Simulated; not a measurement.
# F (C2/m): how far a G0W0 gap depends on its settings

How well converged is a G0W0 gap of F, database structure?

The runs shown are made with an electronic-structure code. G0W0, plane waves. Computed at 0 K without zero-point motion; spin polarisation is off.

## Step 1: The cell

The cell was relaxed beforehand with r2SCAN+rVV10.

It is monoclinic, C2/m (No. 12); conventional cell a = 5.202 Å, b = 2.983 Å, c = 7.091 Å, β = 107.2°, 13.14 Å³ an atom. Around F lie 1 F at 1.40 Å.

Coordinates:

```cif
data_structure
_symmetry_space_group_name_H-M 'C2/m'
_symmetry_Int_Tables_number 12
_cell_length_a 5.2015
_cell_length_b 2.9834
_cell_length_c 7.0907
_cell_angle_alpha 90.000
_cell_angle_beta 107.189
_cell_angle_gamma 90.000
_cell_volume 105.12
loop_
_atom_site_label
_atom_site_type_symbol
_atom_site_symmetry_multiplicity
_atom_site_Wyckoff_symbol
_atom_site_fract_x
_atom_site_fract_y
_atom_site_fract_z
_atom_site_occupancy
F1 F 4 i 0.00540 0.50000 0.40257 1
F2 F 4 i 0.58526 0.50000 0.09713 1
```

## Step 2: 85 empty bands, 80 eV

The input, input.yaml:

```yaml
crystal:
  lattice:
    - [2.6007529824, -1.491677731, -0.0064268155]
    - [2.6007529824, 1.491677731, -0.0064268155]
    - [-2.078767434, 0.0, 6.7791881391]
  atoms:
    - { symbol: F, position: [0.5054012324, 0.5054012324, 0.4025726081] }
    - { symbol: F, position: [0.0852601561, 0.0852601561, 0.0971313427] }
    - { symbol: F, position: [0.4945987676, 0.4945987676, 0.5974273919] }
    - { symbol: F, position: [0.9147398439, 0.9147398439, 0.9028686573] }
kpoints:
  mp_grid: { grid: [6, 6, 2] }
hamiltonian:
  xc: r2scan
scf:
  occupations: { method: fixed }
gw:
  n_empty_bands: 85
  ecut_chi: 80
  qp_bands: [v2, c2]
  qp_kpoints: band_edges
  screening: { model: contour_deformation }
```

Launch:

```console
> dft run input.yaml --threads 2 --pin off --max-ram 3686MiB --backend cpu --events-out ev --progress --plain --runs-dir out
```

What it wrote (excerpt; [...] marks lines left out):

```text
Warning: RAYON_NUM_THREADS=2 ignored (pool sized by the plan → 2); use --threads N
[...]
Pseudopotentials: kind: paw
Pseudopotential: F, paw, valence charge 7, recommended cutoff 500 eV (meta_gga), F.paw
Functional definition: r2SCAN
[...]
Crystal: 4 atoms, lattice volume = 52.560 Å³
Basis set: ecut = 500 eV, 1353 PW (Γ), exchange–correlation on 96×96×216 points (64 copies of the dense FFT grid, shifted against one another)
Bands: 18, of which v1, the nominal top of the filled ones, is band 14 counted from 1 (13 counted from 0)
Symmetry: 4 space group operations
Space group: C2/m (ITA 12), of the structure as read, at distance tolerance 3.7e-5 Å
k-points: 26 of 72
[...]
    23    16      1.6002   -17.4482    -4.3503   -25.3027  0.8051     5.9450     5.1044  root ?
    24    13     -3.2003   -33.9157     5.6976   -25.8569  0.7988    -5.7436    -5.5614  root ?
    24    14     -2.7959   -34.5302     5.6366   -26.5488  0.8044    -5.2842    -5.1407  root ?
    24    15      1.4305   -17.0439    -3.2754   -24.8518  0.8089     5.7520     5.9630  root ?
    24    16      1.5655   -17.2885    -4.4100   -25.2162  0.8057     5.9451     5.0832  root ?
    25    13     -3.0115   -34.2580     5.6726   -26.2258  0.8018    -5.5328    -5.3712  root ?
    25    14     -2.9706   -34.2199     5.6554   -26.2147  0.8019    -5.4791    -5.3204  root ?
    25    15      1.5211   -17.3726    -4.3052   -25.1944  0.8065     5.8602     5.0376  root ?
    25    16      1.5588   -17.4436    -4.2776   -25.2237  0.8063     5.8761     5.0613  root ?
```

Wall time 32 s (2 threads of Intel Xeon Platinum 8375C at 2.90GHz (Ice Lake), shared host); peak memory 0.49 GiB.

The quasiparticle solution at a band edge is in doubt, so no gap is taken from this run.

## Step 3: 197 empty bands, 140 eV

Edit input.yaml of step 2 so:

```diff
@@ -17,4 +17,4 @@
 gw:
-  n_empty_bands: 85
-  ecut_chi: 80
+  n_empty_bands: 197
+  ecut_chi: 140
   qp_bands: [v2, c2]
```

Launch:

```console
> dft run input.yaml --threads 2 --pin off --max-ram 3686MiB --backend cpu --events-out ev --progress --plain --runs-dir out
```

What it wrote (excerpt; [...] marks lines left out):

```text
Warning: RAYON_NUM_THREADS=2 ignored (pool sized by the plan → 2); use --threads N
[...]
Pseudopotentials: kind: paw
Pseudopotential: F, paw, valence charge 7, recommended cutoff 500 eV (meta_gga), F.paw
Functional definition: r2SCAN
[...]
Crystal: 4 atoms, lattice volume = 52.560 Å³
Basis set: ecut = 500 eV, 1353 PW (Γ), exchange–correlation on 96×96×216 points (64 copies of the dense FFT grid, shifted against one another)
[...]
    24    15      1.4305   -17.0439    -3.4631   -24.8518  0.8004     5.4259     5.7752  root ?
    24    16      1.5655   -17.2885    -4.5398   -25.2162  0.7971     5.6099     4.9534  root ?
    25    13     -3.0115   -34.2580     5.6983   -26.2258  0.7960    -5.5030    -5.3454  root ?
    25    14     -2.9706   -34.2199     5.6845   -26.2147  0.7957    -5.4461    -5.2913  root ?
    25    15      1.5211   -17.3726    -4.4456   -25.1944  0.7979     5.5302     4.8972  root ?
    25    16      1.5588   -17.4436    -4.4140   -25.2237  0.7977     5.5477     4.9249  root ?
```

Wall time 99 s (2 threads of Intel Xeon Platinum 8375C at 2.90GHz (Ice Lake), shared host); peak memory 0.71 GiB.

The quasiparticle solution at a band edge is in doubt, so no gap is taken from this run.

## Step 4: 363 empty bands, 210 eV

Edit input.yaml of step 3 so:

```diff
@@ -17,4 +17,4 @@
 gw:
-  n_empty_bands: 197
-  ecut_chi: 140
+  n_empty_bands: 363
+  ecut_chi: 210
   qp_bands: [v2, c2]
```

Launch:

```console
> dft run input.yaml --threads 2 --pin off --max-ram 3686MiB --backend cpu --events-out ev --progress --plain --runs-dir out
```

What it wrote (excerpt; [...] marks lines left out):

```text
Warning: RAYON_NUM_THREADS=2 ignored (pool sized by the plan → 2); use --threads N
[...]
Pseudopotentials: kind: paw
Pseudopotential: F, paw, valence charge 7, recommended cutoff 500 eV (meta_gga), F.paw
Functional definition: r2SCAN
[...]
Crystal: 4 atoms, lattice volume = 52.560 Å³
Basis set: ecut = 500 eV, 1353 PW (Γ), exchange–correlation on 96×96×216 points (64 copies of the dense FFT grid, shifted against one another)
[...]
    24    15      1.4305   -17.0439    -3.7116   -24.8518  0.7944     5.1824     5.5267  root ?
    24    16      1.5655   -17.2885    -4.6658   -25.2162  0.7911     5.3604     4.8275  root ?
    25    13     -3.0115   -34.2580     5.5419   -26.2258  0.7950    -5.6954    -5.5019  root ?
    25    14     -2.9706   -34.2199     5.5296   -26.2147  0.7945    -5.6364    -5.4462  root ?
    25    15      1.5211   -17.3726    -4.5762   -25.1944  0.7921     5.2833     4.7666  root ?
    25    16      1.5588   -17.4436    -4.5490   -25.2237  0.7916     5.2988     4.7900  root ?
```

Run time: 5.6 min. Hardware: 2 threads of Intel Xeon Platinum 8375C at 2.90GHz (Ice Lake), shared host; peak memory 1.1 GiB.

The quasiparticle solution at a band edge is in doubt, so no gap is taken from this run.

(Continued in part 2 of 4.)
